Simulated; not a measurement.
# Sc3IrC4: a trial structure relaxed, part 2 of 2

Aim: relax Sc3IrC4 from this start, structure listed in a database for this formula (Immm, No. 71), and see where it ends.

DFT PBE, scalar-relativistic, plane waves, PAW.

## 3. The relaxation

input.yaml

```yaml
crystal:
  lattice:
    - [-1.72852102, 2.21894217, 6.11004434]
    - [1.72852102, -2.21894217, 6.11004434]
    - [1.72852102, 2.21894217, -6.11004434]
  atoms:
    - { symbol: Sc, position: [0.5, 0.5, 0.0] }
    - { symbol: Sc, position: [0.80965294, 0.30965294, 0.5] }
    - { symbol: Sc, position: [0.19034706, 0.69034706, 0.5] }
    - { symbol: Ir, position: [0.0, 0.0, 0.0] }
    - { symbol: C, position: [0.20870668, 0.87210115, 0.33660553] }
    - { symbol: C, position: [0.79129332, 0.12789885, 0.66339447] }
    - { symbol: C, position: [0.46450438, 0.12789885, 0.33660553] }
    - { symbol: C, position: [0.53549562, 0.87210115, 0.66339447] }
basis:
  ecutwfc: 420
kpoints:
  mp_grid: { grid: [14, 14, 14] }
hamiltonian:
  xc: pbe
scf:
  occupations: { method: gaussian, width: 0.1 }
output:
  forces: true
  stress: true
  eigenvalues: true
relax:
  adjacent_minimum: "off"
  f_tol: 0.01
  max_steps: 80
  cell: { stress_tol: 0.05 }
```

The run is started by

```bash
$ dft run input.yaml --threads 1 --pin off --max-ram 2560MiB --backend cpu --events-out ev --progress --plain --runs-dir out
```

What it wrote:

```text
Warning: RAYON_NUM_THREADS=1 ignored (pool sized by the plan → 1); use --threads N
basis.fft_grid_basis auto: the FFT boxes are laid along the combinations [[1, 0, 1], [0, 1, 1], [0, 0, 1]] of the cell's own vectors, 4.438, 3.457 and 6.726 Å long. The dense box has 30×24×45 points. Along the cell's own vectors, as sized, it would have 45×45×45, 2.81 times as many. Of the 8 symmetry operations that the crystal satisfies within crystal.symmetry.tolerance (time reversal apart; of a slab, those that keep its plane) the dense box along the cell's own vectors carries 8, and the one as laid loses 6 of those. basis.fft_grid_basis: typed keeps the cell's own vectors: state it where this run's energies or levels are differenced outside the engine with another run's, or held beside a run that keeps those vectors.
Engine: dft, aarch64-unknown-linux-gnu
Pseudopotentials: kind: paw
Pseudopotential: Sc, paw, valence charge 11, recommended cutoff 420 eV (normal), Sc.paw
Pseudopotential: Ir, paw, valence charge 17, recommended cutoff 420 eV (normal), Ir.paw
Pseudopotential: C, paw, valence charge 4, recommended cutoff 420 eV (normal), C.paw
Functional definition: PBE
  parameter kappa = 0.804
  parameter beta = 0.06672455060314922
  exchange = pbe_x(kappa = kappa, mu = beta*pi^2/3)
  correlation = pbe_c(beta = beta)
Crystal: 8 atoms, lattice volume = 93.740 Å³
Basis set: ecut = 420 eV, 1827 PW (Γ), FFT grids on a1+a3, a2+a3, a3, exchange–correlation on 60×48×90 points (8 copies of the dense FFT grid, shifted against one another)
Bands: 41, of which v1, the nominal top of the filled ones, is band 33 counted from 1 (32 counted from 0)
Symmetry: 8 space group operations
Space group: Immm (ITA 71), of the structure as read, at distance tolerance 4.5e-5 Å
k-points: 428 of 2744
Non-local potential: Sc, projectors of the file, l = 0: 3, l = 1: 2, l = 2: 3, l = 3: 1
Non-local potential: Ir, projectors of the file, l = 0: 3, l = 1: 2, l = 2: 2, l = 3: 1
Non-local potential: C, projectors of the file, l = 0: 2, l = 1: 2, l = 2: 1
PAW form: soft (Blöchl's): semilocal exchange-correlation on the pseudo side does not see the compensation charge
PAW one-centre angular grid: Sc, 590 points (default); XC on 64 Gauss nodes
PAW one-centre angular grid: Ir, 590 points (default); XC on 64 Gauss nodes
PAW one-centre angular grid: C, 110 points (default); XC on 64 Gauss nodes
Initial density: superposition of atomic densities (neutral atoms: chi_scale 0, normalization atom), corrected by the library's trained network
Initial wavefunctions: pseudopotential atomic-orbital guess
Functional: x = pbe(κ = 0.804, μ = 0.2195149727645171), c = pbe(β = 0.06672455060314922)
SCF iter   1: F=—  HF=-19350.569564 eV  |F-HF|=—  |Δ(HF+E_count)|=         —  Δρ=2.33e-3  dr2=4.17e-3  ethr=1.77e-3  ⟨swp⟩=4.3  Hψ=59666  notcnv=0
preconditioner: auto → Kerker (q_TF=auto, 2.573 Å⁻¹)  [metal: Δε(μ)=0.005 eV  Ē_g=7.645 eV  σ=0.100 eV  W_gap=0.03  n_scr=32 (ndim 8)  ℏωp=22.4 eV  f_vac=0.000  D(μ)=2.64/eV (n_scr^D=16)]
SCF iter   2: F=—  HF=-19350.570635 eV  |F-HF|=—  |Δ(HF+E_count)|=   1.07e-3  Δρ=1.29e-3  dr2=1.38e-3  ethr=6.31e-6  ⟨swp⟩=2.0  Hψ=27956  notcnv=0  defer=1
SCF iter   3: F=—  HF=-19350.571149 eV  |F-HF|=—  |Δ(HF+E_count)|=   5.14e-4  Δρ=1.96e-4  dr2=5.04e-5  ethr=2.09e-6  ⟨swp⟩=2.1  Hψ=21591  notcnv=0  defer=1
SCF iter   4: F=—  HF=-19350.571128 eV  |F-HF|=—  |Δ(HF+E_count)|=   2.09e-5  Δρ=6.40e-5  dr2=6.11e-6  ethr=7.63e-8  ⟨swp⟩=2.3  Hψ=25761  notcnv=0  defer=1
SCF iter   5: F=—  HF=-19350.571128 eV  |F-HF|=—  |Δ(HF+E_count)|=   8.38e-8  Δρ=1.72e-5  dr2=3.74e-7  ethr=9.25e-9  ⟨swp⟩=2.0  Hψ=22290  notcnv=0  defer=1
SCF iter   6: F=-19350.571128 eV  HF=-19350.571128 eV  |F-HF|=5.51e-9  |Δ(HF+E_count)|=   3.68e-8  Δρ=4.73e-6  dr2=2.74e-8  ethr=1.52e-10  ⟨swp⟩=8.3  Hψ=65253  notcnv=0
SCF 1 converged in 6 iterations: F = -19350.571128 eV  dr2 = 2.74e-8
relax step   1: F+E_penalty+E_count = -19350.57112784 eV  Δ(F+E_penalty+E_count) = +0.000e0 eV  max|allowed force component| = 6.419e-2 eV/Å  Δτ_max = 0.0000 Å  P = +0.261 GPa  Ω = 93.740 Å³  (6 SCF iters, dr2 threshold 1.00e-7 eV, accepted)
Crystal: 8 atoms, lattice volume = 93.976 Å³
Initial density: handed on by an earlier stage of this run
Initial wavefunctions: those handed on with the density
iter 1 solved again at ethr=9.57e-7 eV; its pass at ethr=3.10e-3 eV (dr2=6.32e-4 eV) is discarded
SCF iter   1: F=—  HF=-19350.571283 eV  |F-HF|=—  |Δ(HF+E_count)|=         —  Δρ=8.03e-4  dr2=5.75e-4  ethr=9.57e-7  ⟨swp⟩=2.0  Hψ=82502  notcnv=0
preconditioner: auto → Kerker (q_TF=auto, 2.572 Å⁻¹)  [metal: Δε(μ)=0.003 eV  Ē_g=7.620 eV  σ=0.100 eV  W_gap=0.02  n_scr=32 (ndim 8)  ℏωp=22.3 eV  f_vac=0.000  D(μ)=2.73/eV (n_scr^D=16)]
SCF iter   2: F=—  HF=-19350.571198 eV  |F-HF|=—  |Δ(HF+E_count)|=   8.44e-5  Δρ=4.55e-4  dr2=2.26e-4  ethr=8.71e-7  ⟨swp⟩=1.0  Hψ=17549  notcnv=0
SCF iter   3: F=—  HF=-19350.571119 eV  |F-HF|=—  |Δ(HF+E_count)|=   7.97e-5  Δρ=7.43e-5  dr2=1.50e-5  ethr=3.43e-7  ⟨swp⟩=2.0  Hψ=23911  notcnv=0
SCF iter   4: F=—  HF=-19350.571115 eV  |F-HF|=—  |Δ(HF+E_count)|=   3.30e-6  Δρ=3.05e-5  dr2=1.04e-6  ethr=2.27e-8  ⟨swp⟩=2.0  Hψ=23948  notcnv=0
iter 5 did not close the SCF: its close was put off for the readings that it lacked (scf_convergence_deferred on its scf_iter line)
SCF iter   5: F=-19350.571115 eV  HF=-19350.571115 eV  |F-HF|=3.02e-8  |Δ(HF+E_count)|=   7.90e-8  Δρ=5.76e-6  dr2=6.10e-8  ethr=1.58e-9  ⟨swp⟩=2.0  Hψ=23720  notcnv=0
SCF iter   6: F=-19350.571115 eV  HF=-19350.571115 eV  |F-HF|=3.41e-9  |Δ(HF+E_count)|=   3.04e-9  Δρ=1.86e-6  dr2=6.26e-9  ethr=9.24e-11  ⟨swp⟩=2.2  Hψ=55444  notcnv=0
SCF 2 converged in 6 iterations: F = -19350.571115 eV  dr2 = 6.26e-9
relax step   2: F+E_penalty+E_count = -19350.57111520 eV  Δ(F+E_penalty+E_count) = +1.264e-5 eV  max|allowed force component| = 7.373e-2 eV/Å  Δτ_max = 0.0069 Å  P = -0.222 GPa  Ω = 93.976 Å³  energy of the carried Pulay correction = -3.483e-4 eV  (6 SCF iters, dr2 threshold 3.63e-7 eV, accepted)
Crystal: 8 atoms, lattice volume = 93.885 Å³
iter 1 solved again at ethr=3.66e-7 eV; its pass at ethr=3.10e-3 eV (dr2=2.42e-4 eV) is discarded
SCF iter   1: F=—  HF=-19350.571900 eV  |F-HF|=—  |Δ(HF+E_count)|=         —  Δρ=3.29e-4  dr2=2.26e-4  ethr=3.66e-7  ⟨swp⟩=2.6  Hψ=82397  notcnv=0
preconditioner: auto → Kerker (q_TF=auto, 2.573 Å⁻¹)  [metal: Δε(μ)=0.006 eV  Ē_g=7.629 eV  σ=0.100 eV  W_gap=0.04  n_scr=32 (ndim 8)  ℏωp=22.3 eV  f_vac=0.000  D(μ)=2.67/eV (n_scr^D=16)]
SCF iter   2: F=—  HF=-19350.571859 eV  |F-HF|=—  |Δ(HF+E_count)|=   4.15e-5  Δρ=1.95e-4  dr2=9.87e-5  ethr=3.42e-7  ⟨swp⟩=1.0  Hψ=17548  notcnv=0
SCF iter   3: F=—  HF=-19350.571838 eV  |F-HF|=—  |Δ(HF+E_count)|=   2.12e-5  Δρ=3.72e-5  dr2=4.16e-6  ethr=1.49e-7  ⟨swp⟩=2.3  Hψ=23024  notcnv=0
iter 4 did not close the SCF: its close was put off for the readings that it lacked (scf_convergence_deferred on its scf_iter line)
SCF iter   4: F=-19350.571837 eV  HF=-19350.571837 eV  |F-HF|=4.67e-8  |Δ(HF+E_count)|=   1.15e-6  Δρ=1.41e-5  dr2=2.04e-7  ethr=6.31e-9  ⟨swp⟩=2.0  Hψ=22662  notcnv=0
iter 5 did not close the SCF: its close was put off for the readings that it lacked (scf_convergence_deferred on its scf_iter line)
SCF iter   5: F=-19350.571837 eV  HF=-19350.571837 eV  |F-HF|=1.31e-9  |Δ(HF+E_count)|=   5.55e-9  Δρ=3.12e-6  dr2=9.59e-9  ethr=3.09e-10  ⟨swp⟩=2.4  Hψ=25573  notcnv=0
SCF iter   6: F=-19350.571837 eV  HF=-19350.571837 eV  |F-HF|=1.09e-11  |Δ(HF+E_count)|=   2.63e-9  Δρ=8.73e-7  dr2=9.91e-10  ethr=1.45e-11  ⟨swp⟩=1.5  Hψ=46105  notcnv=0
SCF 3 converged in 6 iterations: F = -19350.571837 eV  dr2 = 9.91e-10
relax step   3: F+E_penalty+E_count = -19350.57183656 eV  Δ(F+E_penalty+E_count) = -7.214e-4 eV  max|allowed force component| = 4.003e-3 eV/Å  Δτ_max = 0.0044 Å  P = +0.032 GPa  Ω = 93.885 Å³  energy of the carried Pulay correction = -2.149e-4 eV  (6 SCF iters, dr2 threshold 5.53e-7 eV, accepted)
Crystal: 8 atoms, lattice volume = 93.892 Å³
iter 1 solved again at ethr=4.47e-9 eV; its pass at ethr=3.10e-3 eV (dr2=2.95e-6 eV) is discarded
SCF iter   1: F=—  HF=-19350.571855 eV  |F-HF|=—  |Δ(HF+E_count)|=         —  Δρ=4.64e-5  dr2=2.94e-6  ethr=4.47e-9  ⟨swp⟩=2.9  Hψ=88273  notcnv=0
preconditioner: auto → Kerker (q_TF=auto, 2.573 Å⁻¹)  [metal: Δε(μ)=0.008 eV  Ē_g=7.627 eV  σ=0.100 eV  W_gap=0.04  n_scr=32 (ndim 8)  ℏωp=22.3 eV  f_vac=0.000  D(μ)=2.68/eV (n_scr^D=16)]
SCF iter   2: F=—  HF=-19350.571836 eV  |F-HF|=—  |Δ(HF+E_count)|=   1.89e-5  Δρ=2.35e-5  dr2=8.21e-7  ethr=4.46e-9  ⟨swp⟩=2.2  Hψ=23566  notcnv=0
SCF iter   3: F=—  HF=-19350.571836 eV  |F-HF|=—  |Δ(HF+E_count)|=   1.28e-7  Δρ=3.77e-6  dr2=3.58e-8  ethr=1.24e-9  ⟨swp⟩=2.1  Hψ=22735  notcnv=0
iter 4 did not close the SCF: its close was put off for the readings that it lacked (scf_convergence_deferred on its scf_iter line)
SCF iter   4: F=-19350.571836 eV  HF=-19350.571836 eV  |F-HF|=1.48e-9  |Δ(HF+E_count)|=   5.38e-9  Δρ=9.91e-7  dr2=2.34e-9  ethr=5.42e-11  ⟨swp⟩=2.0  Hψ=22918  notcnv=0
iter 5 did not close the SCF: its close was put off for the readings that it lacked (scf_convergence_deferred on its scf_iter line)
SCF iter   5: F=-19350.571836 eV  HF=-19350.571836 eV  |F-HF|=9.09e-11  |Δ(HF+E_count)|=  3.31e-10  Δρ=2.70e-7  dr2=1.49e-10  ethr=3.55e-12  ⟨swp⟩=2.4  Hψ=25545  notcnv=0
SCF iter   6: F=-19350.571836 eV  HF=-19350.571836 eV  |F-HF|=3.64e-12  |Δ(HF+E_count)|=  3.27e-11  Δρ=8.13e-8  dr2=9.06e-12  ethr=1.00e-12  ⟨swp⟩=1.4  Hψ=37584  notcnv=0
SCF 4 converged in 6 iterations: F = -19350.571836 eV  dr2 = 9.06e-12
relax step   4: F+E_penalty+E_count = -19350.57183564 eV  Δ(F+E_penalty+E_count) = +9.139e-7 eV  max|allowed force component| = 2.854e-3 eV/Å  Δτ_max = 0.0002 Å  P = +0.008 GPa  Ω = 93.892 Å³  energy of the carried Pulay correction = -2.242e-4 eV  (6 SCF iters, dr2 threshold 1.63e-8 eV, accepted)
Initial wavefunctions: pseudopotential atomic-orbital guess (no wavefunctions were taken with the density)
iter 1 solved again at ethr=1.14e-7 eV; its pass at ethr=3.10e-3 eV (dr2=7.50e-5 eV) is discarded
SCF iter   1: F=—  HF=-19350.572071 eV  |F-HF|=—  |Δ(HF+E_count)|=         —  Δρ=6.89e-6  dr2=1.03e-8  ethr=1.14e-7  ⟨swp⟩=3.9  Hψ=102542  notcnv=0
eigensolver tolerance schedule: the retry pair's looser diagonalisation over-reported the residual by 7256.20 of it (diagonalisation noise at 0.36 of the residual, at the tolerance the schedule requests for it); recorded, not acted on — ethr = c·dr2/N_el stays at c = 1.0e-1
SCF iter   2: F=—  HF=-19350.572050 eV  |F-HF|=—  |Δ(HF+E_count)|=   2.05e-5  Δρ=3.55e-6  dr2=1.67e-9  ethr=1.57e-11  ⟨swp⟩=3.2  Hψ=38428  notcnv=0
SCF iter   3: F=—  HF=-19350.572050 eV  |F-HF|=—  |Δ(HF+E_count)|=   3.16e-9  Δρ=1.47e-6  dr2=3.17e-10  ethr=2.53e-12  ⟨swp⟩=2.5  Hψ=29983  notcnv=0
iter 4 did not close the SCF: its close was put off for the readings that it lacked (scf_convergence_deferred on its scf_iter line)
SCF iter   4: F=-19350.572050 eV  HF=-19350.572050 eV  |F-HF|=1.09e-11  |Δ(HF+E_count)|=  6.15e-10  Δρ=2.24e-7  dr2=1.16e-11  ethr=1.00e-12  ⟨swp⟩=2.2  Hψ=25963  notcnv=0
iter 5 did not close the SCF: its close was put off for the readings that it lacked (scf_convergence_deferred on its scf_iter line)
SCF iter   5: F=-19350.572050 eV  HF=-19350.572050 eV  |F-HF|=3.64e-12  |Δ(HF+E_count)|=  1.82e-11  Δρ=4.31e-8  dr2=9.09e-13  ethr=1.00e-12  ⟨swp⟩=1.0  Hψ=17548  notcnv=0
iter 6 did not close the SCF: its close was put off for the readings that it lacked (scf_convergence_deferred on its scf_iter line)
SCF iter   6: F=-19350.572050 eV  HF=-19350.572050 eV  |F-HF|=3.64e-12  |Δ(HF+E_count)|=  7.28e-12  Δρ=1.26e-8  dr2=1.52e-13  ethr=1.00e-12  ⟨swp⟩=1.0  Hψ=17548  notcnv=0
iter 7 did not close the SCF: its close was put off for the readings that it lacked (scf_convergence_deferred on its scf_iter line)
SCF iter   7: F=-19350.572050 eV  HF=-19350.572050 eV  |F-HF|=3.64e-12  |Δ(HF+E_count)|=  7.28e-12  Δρ=3.81e-9  dr2=1.01e-14  ethr=1.00e-12  ⟨swp⟩=1.0  Hψ=17548  notcnv=0
SCF iter   8: F=-19350.572050 eV  HF=-19350.572050 eV  |F-HF|=0.00e0  |Δ(HF+E_count)|=  3.64e-12  Δρ=6.95e-10  dr2=2.88e-16  ethr=1.00e-12  ⟨swp⟩=2.0  Hψ=39672  notcnv=0
SCF 5 converged in 8 iterations: F = -19350.572050 eV  dr2 = 2.88e-16
relax step   5: F+E_penalty+E_count = -19350.57205011 eV  Δ(F+E_penalty+E_count) = -2.145e-4 eV  max|allowed force component| = 2.848e-3 eV/Å  Δτ_max = 0.0000 Å  P = +0.011 GPa  Ω = 93.892 Å³  stress off target by 3.92e-2 GPa  SCF on the basis re-selected at this cell (its energy is not comparable with the rows above)  (8 SCF iters)
basis re-selected at this cell: Δ(F+E_penalty+E_count) = -2.145e-4 eV, ΔP = +0.003 GPa vs the last step (what re-selecting the basis moved, of the pressure what is left beyond the Pulay correction that the steps carried, after the strain that the cell walked since its last selection, with what the two solves' SCF thresholds leave and, on support functions, any second-order correction that the steps lacked; it is no measure of the basis error at this ecutwfc). This SCF's stress stands 3.92e-2 GPa from its target on what of the cell is left free (relax.cell.stress_tol is 5.00e-2 GPa) and its largest allowed force component is 2.85e-3 eV/Å (relax.f_tol is 1.00e-2 eV/Å): within both
SCF converged after 8 iterations
Free energy (F): -19350.572050 eV
Harris-Foulkes:  -19350.572050 eV  (|F-HF|=0.00e0)
Internal energy: -19350.558637 eV  (E = F + TS)
E sigma→0 (E₀):  -19350.565343 eV
Entropy (-TS):   -0.013413 eV (-1.677 meV/atom)
Fermi energy:    14.591039 eV
--- Per-component energies (eV) ---
  E_band       = -495.921523
  E_kinetic    = 1770.145746
  E_local      = -4137.894460  (includes V_loc(G=0)·N_el)
  E_nonlocal   = 422.349024
  E_hartree    = 1493.425544
  E_xc         = -779.355848
  E_vxc        = -934.243476  (∫ρ·V_xc dr)
  E_paw        = -12484.199228  (= ΣΔE_a)
  E_vpaw       = -603.129566  (= ΣTr[D̂ρ^β])
  E_aug_tail   = 0.000121  (compensation charges beyond the density's cutoff)
  E_ewald      = -5635.029537
  E_smearing   = -0.013413  (= −TS)
  E_closure    = 0.000000  (closes the sum)
  Σ components = -19350.572050   (vs F -19350.572050, Δ=0.00e0)
--- Forces (eV/Å), atoms counted from 1 ---
  atom   1  Sc     0.00000000     0.00000000    -0.00000000
  atom   2  Sc     0.00000000    -0.00000000     0.00284802
  atom   3  Sc     0.00000000     0.00000000    -0.00284802
  atom   4  Ir     0.00000000     0.00000000     0.00000000
  atom   5  C      0.00000000    -0.00038216    -0.00024454
  atom   6  C      0.00000000     0.00038216     0.00024454
  atom   7  C      0.00000000    -0.00038216     0.00024454
  atom   8  C      0.00000000     0.00038216    -0.00024454
  max |Σ_I F_I| component: 6.94e-18 eV/Å
--- Stress (GPa, compression-positive) ---
       -0.007346       0.000000      -0.000000
        0.000000       0.001311       0.000000
       -0.000000       0.000000       0.039161
  P = ⅓ Tr σ = 0.0110 GPa (0.110 kbar)
--- Band table (eV; the first three rows and the last of 428) ---
  k-point 0: bands = ["-77.8715", "-34.8972", "-34.8842", "-34.5615", "-34.5577", "-34.4547", "-34.3844", "-13.3947", "-13.2665", "-13.2557", "-13.1644", "-13.1624", "-13.1227", "-13.0257", "-13.0193", "-12.9430", "-0.5040", "0.6488", "5.8810", "7.2737", "7.3471", "7.4922", "9.2469", "9.8409", "9.9048", "10.7617", "10.9258", "11.1710", "12.2327", "12.6596", "12.9327", "14.7747", "14.9650", "15.1546", "15.3666", "15.7926", "15.9102", "16.2669", "17.5384", "17.8964", "18.2717"]
  k-point 1: bands = ["-77.8715", "-34.8999", "-34.8835", "-34.5843", "-34.5329", "-34.4522", "-34.3859", "-13.3987", "-13.2777", "-13.2424", "-13.1836", "-13.1690", "-13.1065", "-13.0332", "-13.0175", "-12.9489", "-0.4453", "0.6428", "5.8989", "6.7358", "7.4892", "8.0143", "9.2047", "9.8677", "9.9064", "10.6592", "10.8900", "11.1580", "12.3144", "12.6956", "12.7692", "14.5546", "14.9564", "15.0019", "15.2928", "16.0188", "16.1743", "16.5231", "17.5970", "17.8603", "18.2356"]
  k-point 2: bands = ["-77.8714", "-34.9057", "-34.8817", "-34.6033", "-34.5105", "-34.4450", "-34.3902", "-13.4034", "-13.3081", "-13.2221", "-13.2129", "-13.1751", "-13.0952", "-13.0457", "-13.0139", "-12.9631", "-0.2820", "0.6213", "5.9590", "6.1890", "7.7526", "8.6585", "9.0841", "9.7730", "9.9267", "10.5188", "10.8403", "11.2333", "12.1849", "12.6384", "12.7123", "14.0426", "14.7824", "14.9895", "15.6297", "16.2087", "16.6745", "16.6837", "17.7133", "17.7820", "18.1735"]
  k-point 427: bands = ["-77.8715", "-34.8972", "-34.8860", "-34.5615", "-34.5559", "-34.4447", "-34.3944", "-13.3663", "-13.2969", "-13.2716", "-13.1531", "-13.0955", "-13.0843", "-13.0789", "-13.0299", "-12.9817", "-0.2219", "0.3400", "5.7821", "6.8255", "7.4721", "8.2866", "8.8438", "9.6752", "9.9098", "10.7138", "10.8194", "11.4535", "13.0332", "13.1265", "13.2529", "13.3937", "14.0977", "14.4816", "16.1360", "16.6401", "16.6625", "16.8089", "16.8812", "17.1962", "17.5720"]
--- Relaxed structure (4 steps of the walk, 4 accepted, 1 SCFs on fresh bases) ---
  F+E_penalty+E_count = -19350.57205011 eV   max|allowed force component| = 2.848e-3 eV/Å   (the final SCF, on the basis selected at the relaxed cell)
  cell:  # Å, volume = 93.8916 Å³
    - [-1.7291721140806544, 2.2208839655281887, 6.112268657163068]
    - [1.7291721140806544, -2.2208839655281887, 6.112268657163068]
    - [1.7291721140806544, 2.2208839655281887, -6.112268657163068]
  atoms:
    - { symbol: Sc, position: [0.5, 0.5, -6.1076522584943276e-21] }
    - { symbol: Sc, position: [0.8094580963188497, 0.30945809631884974, 0.49999999999999994] }
    - { symbol: Sc, position: [0.19054190368115034, 0.6905419036811503, 0.5] }
    - { symbol: Ir, position: [-1.387090934907065e-20, -7.763257090576322e-21, -6.1076522584943276e-21] }
    - { symbol: C, position: [0.20928187564278142, 0.8725704082909603, 0.336711467351821] }
    - { symbol: C, position: [0.7907181243572187, 0.12742959170903964, 0.663288532648179] }
    - { symbol: C, position: [0.46414105906086056, 0.12742959170903964, 0.3367114673518209] }
    - { symbol: C, position: [0.5358589409391393, 0.8725704082909604, 0.663288532648179] }
```

Wall time 8.6 min (1 thread of Arm Neoverse V1, shared host); peak memory 1.3 GiB.

Relaxation path:

```
step  E - E(step 1) (eV/cell)  largest force component (eV/Å)  pressure (GPa)  volume (Å³)
   1                   0.0000                          0.0642            0.26        93.74
   2                   0.0000                          0.0737           -0.22        93.98
   3                  -0.0007                          0.0040            0.03        93.89
   4                  -0.0007                          0.0029            0.01        93.89
   5                  -0.0009                          0.0028            0.01        93.89
```

Step 1 is the start. Step 5 repeats the geometry before it on a plane-wave basis chosen anew for that cell, so its energy need not be comparable with the rows above.

Lengths and angles in the start's conventional setting:

|  | before | after | change |
| --- | --- | --- | --- |
| a (Å) | 3.457 | 3.458 | 0.0 % |
| b (Å) | 4.438 | 4.442 | +0.1 % |
| c (Å) | 12.220 | 12.225 | 0.0 % |
| volume (Å³/atom) | 11.72 | 11.74 | +0.2 % |
| shortest distance (Å) | 1.450 | 1.451 | 0.0 % |
| space group (0.01 Å) | Immm | Immm | same |

Forces and stress were held to the start's 8 operations: a distortion of lower symmetry was not tested.

## 4. Results

This closing draws on all 2 parts. Changes of volume or cell count from the first structure of part 1.

Formation energies count from the elements, computed with the same settings in runs not shown here.

```
                          quantity                                                                       value
               cell (conventional)  a = 3.458 Å, b = 4.442 Å, c = 12.225 Å, α = 90.00°, β = 90.00°, γ = 90.00°
                       space group                                                               Immm (No. 71)
                            volume                                                               11.74 Å³/atom
                   gap on the mesh                                                                none (metal)
formation energy from the elements                                                              -0.506 eV/atom
```

What this shows: The space group stayed Immm, and from the first guess the volume went from 11.72 to 11.74 Å³/atom. With -0.51 eV/atom it lies under the elements, which doesn't yet make it stable against other compounds of them. The runs treat Ir without spin-orbit coupling.
